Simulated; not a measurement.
**SnO₂ with one O vacancy: a line through a two-coordinate scan**

Aim: follow the energy of SnO₂ with one O vacancy (11 atoms in the cell, cell charge +2) along one coordinate, shift of O6 across the path, along a normal, with the other held at path of O6 from its site (0) to the vacancy (1), 2.563 Å = 0.125.

Method: DFT PBEsol, scalar-relativistic, plane waves, PAW.

3 further runs of the same task are left out: 3 set aside as unsound or not needed.

## 1. Starting point

Symmetry: I4_1/amd, No. 141, tetragonal system. Conventional cell: a = 4.011 Å, b = 4.011 Å, c = 10.245 Å, α = 90.00°, β = 90.00°, γ = 90.00°. Sn (site symmetry -4m2) is surrounded by 6 O at 2.06 to 2.08 Å. O (site symmetry 2mm) has 3 Sn at 2.06 to 2.08 Å as nearest neighbours.

As a file:

```xyz
6
Lattice="-2.0055 2.0055 5.1227 2.0055 -2.0055 5.1227 2.0055 2.0055 -5.1227" Properties=species:S:1:pos:R:3 pbc="T T T"
Sn    0.0000    2.0055    2.5614
Sn    0.0000    0.0000    0.0000
O     0.0000    0.0000    8.1665
O     0.0000    2.0055    4.6404
O     0.0000    0.0000    2.0790
O     0.0000    2.0055    0.4824
```

It goes back to an entry of the Materials Project, which need not be the stable form.

This cell was relaxed beforehand with the same method: volume 13.74 Å³/atom, gap on the mesh 1.55 eV.

## 2. Plan of the line

Atoms count from 1 in the order of the input.

An atom moved over a plane that holds its own site and a neighbouring vacancy.

First coordinate, path of O6 from its site (0) to the vacancy (1), 2.563 Å: 11 values from −0.125 to 1.125. Second coordinate, shift of O6 across the path, along a normal: 9 values from −0.900 Å.

Nothing else is relaxed (all other atoms held at the sites of the perfect crystal). Points are written as (first, second).

## 3. Grid point (0.125, −0.675 Å)

The input, input.yaml:

```yaml
crystal:
  lattice:
    - [-4.0109999453, -4.0109999453, 0.0]
    - [-4.0109999453, 4.0109999453, 0.0]
    - [2.0054999726, 2.0054999726, -5.1227446976]
  atoms:
    - { symbol: Sn, position: [1.0, 0.75, 0.5] }
    - { symbol: Sn, position: [0.5, 0.25, 0.5] }
    - { symbol: Sn, position: [0.5, 0.5, 0.0] }
    - { symbol: Sn, position: [0.0, 0.0, 0.0] }
    - { symbol: O, position: [0.2029187784, 0.0, 0.4058375568] }
    - { symbol: O, position: [0.8892623383, 0.7711584726, 0.2362077316] }
    - { symbol: O, position: [0.2970812216, 0.25, 0.0941624432] }
    - { symbol: O, position: [0.2970812216, 0.5, 0.5941624432] }
    - { symbol: O, position: [0.7970812216, 0.0, 0.5941624432] }
    - { symbol: O, position: [0.2029187784, 0.75, 0.9058375568] }
    - { symbol: O, position: [0.7029187784, 0.25, 0.9058375568] }
total_charge: 2
basis:
  ecutwfc: 420
kpoints:
  mp_grid: { grid: [6, 4, 6] }
hamiltonian:
  xc: pbesol
  pseudopotentials: { kind: paw, paw: { folder: soft_1 } }
scf:
  occupations: { method: gaussian, width: 0.05 }
output:
  forces: true
  stress: true
  eigenvalues: true
  write_density: true
  write_potential: true
  elf: true
  volumetric_format: npy
```

Started as:

```bash
dft run input.yaml --threads 4 --pin off --max-ram 8192MiB --backend cpu --events-out ev --progress --plain --runs-dir out
```

Log:

```text
Warning: <dir> the record states the generating functional pbe (its physics header spells it `PBE`), which answers neither for hamiltonian.xc's functional nor for the pbesol family's — results may be inconsistent (PPs are generated against a specific XC)
Warning: <dir> the record states the generating functional pbe (its physics header spells it `PBE`), which answers neither for hamiltonian.xc's functional nor for the pbesol family's — results may be inconsistent (PPs are generated against a specific XC)
Warning: RAYON_NUM_THREADS=4 ignored (pool sized by the plan → 4); use --threads N
Engine: dft, x86_64-unknown-linux-gnu
Pseudopotentials: kind: paw
Pseudopotential: Sn, paw, valence charge 14, recommended cutoff 420 eV (normal), <dir>
Pseudopotential: O, paw, valence charge 6, recommended cutoff 420 eV (normal), <dir>
Functional definition: PBEsol
  exchange = pbesol_x
  correlation = pbesol_c
Crystal: 11 atoms, lattice volume = 164.831 Å³
Basis set: ecut = 420 eV, 3243 PW (Γ), exchange–correlation on 80×80×80 points (8 copies of the dense FFT grid, shifted against one another)
Bands: 59, of which v1, the nominal top of the filled ones, is band 48 counted from 1 (47 counted from 0)
Symmetry: 1 space group operations
Space group: P1 (ITA 1), of the structure as read, at distance tolerance 5.5e-5 Å
k-points: 76 of 144 (time reversal used)
Non-local potential: Sn, projectors of the file, l = 0: 2, l = 1: 2, l = 2: 2, l = 3: 1
Non-local potential: O, projectors of the file, l = 0: 2, l = 1: 2, l = 2: 1
PAW form: soft (Blöchl's): semilocal exchange-correlation on the pseudo side does not see the compensation charge
PAW frozen core: Sn, regenerated for the run's functional, and the local potential with it (the file was generated under x = pbe(κ = 0.804, μ = 0.2195149727645171), c = pbe(β = 0.06672455060314922))
PAW frozen core: O, regenerated for the run's functional, and the local potential with it (the file was generated under x = pbe(κ = 0.804, μ = 0.2195149727645171), c = pbe(β = 0.06672455060314922))
PAW one-centre angular grid: Sn, 590 points (default); XC on 64 Gauss nodes
PAW one-centre angular grid: O, 110 points (default); XC on 64 Gauss nodes
Initial density: superposition of atomic densities (chi_scale 0.1, normalization cell, long waves kept (reshape's long-wave potential 0.11 eV rms))
Initial wavefunctions: pseudopotential atomic-orbital guess
Functional: x = pbesol(κ = 0.804, μ = 0.12345679012345678), c = pbesol(β = 0.046)
SCF iter   1: F=—  HF=-27734.225521 eV  |F-HF|=—  |Δ(HF+E_count)|=         —  Δρ=1.20e-1  dr2=2.23e1  ethr=3.10e-3  ⟨swp⟩=6.0  Hψ=20153  notcnv=0  defer=17
preconditioner: auto → Resta (q_TF=auto, 2.493 Å⁻¹)  ε∞=3.0  [insulator: Δε(μ)=0.649 eV  Ē_g=19.877 eV  σ=0.050 eV  W_gap=1.00  n_scr=42 (ndim 8)  ℏωp=28.3 eV  f_vac=0.062  D(μ)=0.00/eV (n_scr^D=0)  ε∞_Penn≈3.0]
SCF iter   2: F=—  HF=-27727.901705 eV  |F-HF|=—  |Δ(HF+E_count)|=    6.32e0  Δρ=5.04e-2  dr2=3.47e0  ethr=3.10e-3  ⟨swp⟩=3.9  Hψ=9616  notcnv=0  defer=490
SCF iter   3: F=—  HF=-27727.106564 eV  |F-HF|=—  |Δ(HF+E_count)|=   7.95e-1  Δρ=2.71e-2  dr2=1.41e0  ethr=3.10e-3  ⟨swp⟩=2.5  Hψ=7801  notcnv=0  defer=493
SCF iter   4: F=—  HF=-27726.817985 eV  |F-HF|=—  |Δ(HF+E_count)|=   2.89e-1  Δρ=1.51e-2  dr2=4.19e-1  ethr=1.47e-3  ⟨swp⟩=2.6  Hψ=7258  notcnv=0  defer=499
SCF iter   5: F=—  HF=-27726.755268 eV  |F-HF|=—  |Δ(HF+E_count)|=   6.27e-2  Δρ=4.15e-3  dr2=3.10e-2  ethr=4.37e-4  ⟨swp⟩=2.1  Hψ=5725  notcnv=0  defer=486
SCF iter   6: F=—  HF=-27726.764734 eV  |F-HF|=—  |Δ(HF+E_count)|=   9.47e-3  Δρ=2.47e-3  dr2=9.79e-3  ethr=3.23e-5  ⟨swp⟩=2.0  Hψ=6842  notcnv=0  defer=491
SCF iter   7: F=—  HF=-27726.766833 eV  |F-HF|=—  |Δ(HF+E_count)|=   2.10e-3  Δρ=9.62e-4  dr2=1.67e-3  ethr=1.02e-5  ⟨swp⟩=2.0  Hψ=5665  notcnv=0  defer=491
SCF iter   8: F=—  HF=-27726.769255 eV  |F-HF|=—  |Δ(HF+E_count)|=   2.42e-3  Δρ=5.10e-4  dr2=4.18e-4  ethr=1.74e-6  ⟨swp⟩=2.0  Hψ=6135  notcnv=0  defer=491
SCF iter   9: F=—  HF=-27726.769330 eV  |F-HF|=—  |Δ(HF+E_count)|=   7.54e-5  Δρ=1.97e-4  dr2=6.47e-5  ethr=4.36e-7  ⟨swp⟩=2.0  Hψ=5513  notcnv=0  defer=491
SCF iter  10: F=—  HF=-27726.769256 eV  |F-HF|=—  |Δ(HF+E_count)|=   7.39e-5  Δρ=5.79e-5  dr2=4.50e-6  ethr=6.74e-8  ⟨swp⟩=2.0  Hψ=5450  notcnv=0  defer=491
SCF iter  11: F=—  HF=-27726.769271 eV  |F-HF|=—  |Δ(HF+E_count)|=   1.53e-5  Δρ=3.05e-5  dr2=1.40e-6  ethr=4.68e-9  ⟨swp⟩=2.0  Hψ=7566  notcnv=0  defer=491
SCF iter  12: F=—  HF=-27726.769272 eV  |F-HF|=—  |Δ(HF+E_count)|=   2.76e-7  Δρ=2.34e-5  dr2=8.35e-7  ethr=1.46e-9  ⟨swp⟩=2.0  Hψ=6111  notcnv=0  defer=491
SCF iter  13: F=—  HF=-27726.769272 eV  |F-HF|=—  |Δ(HF+E_count)|=   3.71e-8  Δρ=8.34e-6  dr2=1.14e-7  ethr=8.70e-10  ⟨swp⟩=2.0  Hψ=4917  notcnv=0  defer=491
SCF iter  14: F=-27726.769272 eV  HF=-27726.769272 eV  |F-HF|=3.15e-9  |Δ(HF+E_count)|=   4.19e-8  Δρ=2.83e-6  dr2=1.37e-8  ethr=1.04e-10  ⟨swp⟩=19.4  Hψ=37931  notcnv=0
SCF 1 converged in 14 iterations: F = -27726.769272 eV  dr2 = 1.37e-8
SCF converged after 14 iterations
Free energy (F): -27726.769272 eV
Harris-Foulkes:  -27726.769272 eV  (|F-HF|=3.15e-9)
Internal energy: -27726.768397 eV  (E = F + TS)
E sigma→0 (E₀):  -27726.768834 eV
Entropy (-TS):   -0.000875 eV (-0.080 meV/atom)
Fermi energy:    6.720278 eV
--- Per-component energies (eV) ---
  E_band       = -526.881717
  E_kinetic    = 1846.703147
  E_local      = -8066.655355  (includes V_loc(G=0)·N_el)
  E_nonlocal   = 964.879862
  E_hartree    = 3637.354093
  E_xc         = -972.918201
  E_vxc        = -930.330260  (∫ρ·V_xc dr)
  E_paw        = -18297.242899  (= ΣΔE_a)
  E_vpaw       = -1616.194528  (= ΣTr[D̂ρ^β])
  E_aug_tail   = 0.006793  (compensation charges beyond the density's cutoff)
  E_ewald      = -6840.282211
  E_core_change = 1.386374  (= ΣΔE_core)
  E_smearing   = -0.000875  (= −TS)
  E_closure    = 0.000000  (closes the sum)
  E_deformation_potential = 29.849473  (in the stress; not in F)
  Σ components = -27726.769272   (vs F -27726.769272, Δ=0.00e0)
--- Forces (eV/Å), atoms counted from 1 ---
  atom   1  Sn     4.37609206    -0.15806191   -55.54620645
  atom   2  Sn     3.20093895     0.19199373    -0.15653343
  atom   3  Sn     0.27128410    -0.19841968     2.11212321
  atom   4  Sn    -0.31340306     0.15715737    -0.87863028
  atom   5  O     -3.54651145    -0.02126729    -0.66555195
  atom   6  O     -1.25687067     0.05449102    57.61333716
  atom   7  O     -2.39763626    -0.00821826    -1.08728693
  atom   8  O     -0.30212320    -0.95107074    -0.61691469
  atom   9  O      0.06000682     0.88396288    -0.66698317
  atom  10  O      0.23122297    -0.05268825     0.30153247
  atom  11  O     -0.32299858     0.10211842    -0.40890220
  max |Σ_I F_I| component: 1.63e-5 eV/Å
--- Stress (GPa, compression-positive) ---
        7.868404      -0.080687      -8.437086
       -0.080687       2.024791       0.073631
       -8.437087       0.073631      74.148443
  P = ⅓ Tr σ = 28.0139 GPa (280.139 kbar)
--- Band table (eV; the first three rows and the last of 76) ---
  k-point 0: bands = ["-19.0388", "-14.1260", "-13.9626", "-13.9489", "-13.8236", "-13.6744", "-13.5616", "-13.5017", "-13.4312", "-13.3542", "-13.3182", "-13.2842", "-13.1501", "-13.0925", "-13.0394", "-13.0144", "-12.9987", "-12.9752", "-12.9515", "-12.9174", "-11.4911", "-10.3420", "-9.9423", "-9.5999", "-9.5621", "-8.5995", "-7.7285", "-1.0589", "-0.4963", "0.8215", "1.5180", "1.7790", "2.6080", "2.6517", "2.8495", "3.1078", "3.9699", "4.2522", "4.4490", "4.6515", "4.9593", "5.2610", "5.5384", "5.6289", "5.8912", "6.0192", "6.2648", "6.6138", "6.6939", "9.8987", "10.8847", "11.7146", "12.8409", "13.3469", "13.9350", "14.6539", "15.3189", "16.2100", "16.5581"]
  k-point 1: bands = ["-19.0385", "-14.1357", "-14.0133", "-13.9202", "-13.8214", "-13.6553", "-13.5731", "-13.5187", "-13.4112", "-13.3540", "-13.3295", "-13.2306", "-13.1487", "-13.0962", "-13.0378", "-13.0056", "-12.9969", "-12.9806", "-12.9440", "-12.9168", "-11.4557", "-10.3703", "-9.9730", "-9.8607", "-9.4530", "-8.5021", "-7.6864", "-1.0544", "-0.4972", "0.9237", "1.3892", "1.7292", "2.6077", "2.7719", "2.9635", "3.0849", "3.9531", "4.1287", "4.5175", "4.6962", "4.8744", "5.1986", "5.4884", "5.5676", "5.8380", "5.9999", "6.2439", "6.6789", "7.0623", "9.6893", "11.0381", "11.6782", "12.8061", "13.4260", "13.8303", "14.5055", "15.3634", "15.6282", "16.3683"]
  k-point 2: bands = ["-19.0379", "-14.1499", "-14.0595", "-13.9268", "-13.8302", "-13.5981", "-13.5872", "-13.5283", "-13.3928", "-13.3539", "-13.3021", "-13.1922", "-13.1395", "-13.1047", "-13.0401", "-13.0058", "-12.9960", "-12.9728", "-12.9357", "-12.9090", "-11.3041", "-10.5679", "-10.2001", "-9.9180", "-9.4152", "-8.3445", "-7.6165", "-1.0461", "-0.5003", "1.1197", "1.1953", "1.7526", "2.5080", "2.8672", "3.1012", "3.2333", "3.7514", "4.0149", "4.5443", "4.7481", "4.8972", "5.0574", "5.4336", "5.5525", "5.7444", "6.0020", "6.2328", "6.6770", "7.7558", "9.2766", "11.2132", "11.6557", "12.6544", "13.4501", "13.7987", "14.2952", "15.1572", "15.2671", "16.4264"]
  k-point 75: bands = ["-19.0380", "-14.1311", "-14.0206", "-13.9200", "-13.7815", "-13.6903", "-13.5627", "-13.4899", "-13.4577", "-13.3647", "-13.3522", "-13.2693", "-13.1405", "-13.0955", "-13.0317", "-13.0101", "-12.9961", "-12.9709", "-12.9364", "-12.9339", "-10.6785", "-10.5027", "-10.2331", "-10.1911", "-9.7703", "-8.3418", "-7.6225", "-0.8099", "0.0156", "0.8555", "1.2771", "1.4052", "1.7899", "3.0273", "3.4313", "3.4661", "3.5287", "3.9160", "4.1872", "4.9496", "5.1577", "5.2611", "5.5551", "5.6602", "5.7341", "5.8449", "6.1646", "6.3600", "8.2124", "9.2566", "10.8745", "11.4260", "12.9829", "13.3532", "14.2030", "14.8314", "15.0331", "15.6398", "15.8460"]
```

It took 22 s on 4 threads of Intel Xeon Platinum 8488C (Sapphire Rapids), shared host; peak memory 0.88 GiB.

Density in a lattice plane of the grid's cell (edges 5.67 and 5.86 Å, at 0.000 of the third edge), which holds Sn and O.

Values in e/Å³, 12 rows by 12 columns:
```
 5.87  1.27  0.18  0.07  0.03  0.01  0.01  0.03  0.07  0.17  1.06  5.57
 0.49  0.17  0.07  0.04  0.02  0.01  0.02  0.04  0.07  0.18  0.50  0.95
 0.30  0.09  0.04  0.02  0.02  0.02  0.02  0.04  0.10  0.34  0.88  0.84
 0.30  0.08  0.05  0.05  0.06  0.05  0.05  0.08  0.33  1.94  4.61  1.95
 0.19  0.10  0.18  0.38  0.36  0.17  0.10  0.19  1.26  6.49  6.64  1.30
 0.12  0.30  1.35  2.87  1.32  0.29  0.14  0.28  1.34  2.96  1.34  0.29
 0.18  1.30  6.67  6.40  1.25  0.20  0.10  0.17  0.36  0.38  0.18  0.10
 0.30  1.93  4.54  1.92  0.33  0.08  0.05  0.05  0.06  0.05  0.05  0.09
 0.31  0.84  0.88  0.33  0.10  0.04  0.02  0.02  0.02  0.03  0.06  0.12
 0.49  0.95  0.50  0.17  0.07  0.04  0.02  0.01  0.02  0.04  0.08  0.18
 5.87  5.56  1.05  0.17  0.07  0.03  0.01  0.01  0.02  0.06  0.16  1.27
12.91  6.16  0.57  0.12  0.05  0.02  0.01  0.02  0.04  0.11  0.57  6.19
```
Columns run along the first of these edges and rows up along the second, over one cell in 12 and 12 even steps from the bottom left corner. Atoms in the plane (fractional): Sn at (0.00, 0.00), O at (0.20, 0.41), O at (0.80, 0.59).

ELF in the same plane.

Values, 12 rows by 12 columns:
```
0.04 0.17 0.11 0.06 0.03 0.01 0.01 0.06 0.12 0.14 0.20 0.04
0.19 0.11 0.07 0.05 0.02 0.00 0.02 0.08 0.09 0.13 0.20 0.21
0.36 0.08 0.03 0.02 0.01 0.01 0.02 0.04 0.10 0.40 0.64 0.63
0.51 0.07 0.04 0.09 0.14 0.09 0.04 0.07 0.50 0.80 0.68 0.80
0.25 0.08 0.36 0.61 0.58 0.34 0.09 0.25 0.80 0.55 0.56 0.81
0.07 0.43 0.83 0.76 0.79 0.45 0.10 0.42 0.81 0.78 0.82 0.40
0.19 0.79 0.56 0.53 0.79 0.29 0.08 0.32 0.61 0.59 0.28 0.06
0.32 0.78 0.67 0.78 0.50 0.08 0.04 0.08 0.13 0.04 0.03 0.05
0.27 0.61 0.63 0.39 0.09 0.03 0.02 0.01 0.01 0.03 0.08 0.07
0.19 0.21 0.20 0.11 0.06 0.05 0.02 0.00 0.01 0.04 0.07 0.10
0.04 0.04 0.19 0.11 0.06 0.03 0.01 0.00 0.01 0.04 0.10 0.17
0.00 0.04 0.18 0.08 0.04 0.01 0.00 0.01 0.04 0.10 0.20 0.04
```
Columns run along the first of these edges and rows up along the second, over one cell in 12 and 12 even steps from the bottom left corner. Atoms in the plane (fractional): Sn at (0.00, 0.00), O at (0.20, 0.41), O at (0.80, 0.59).

Both are smooth fields of the valence electrons: close to the nuclei they are not physical.

Maxima of ELF outside the ion cores: 0.87 beside O, off the lines to its neighbours, 0.6 Å from O.

[end of part 1 of 3]
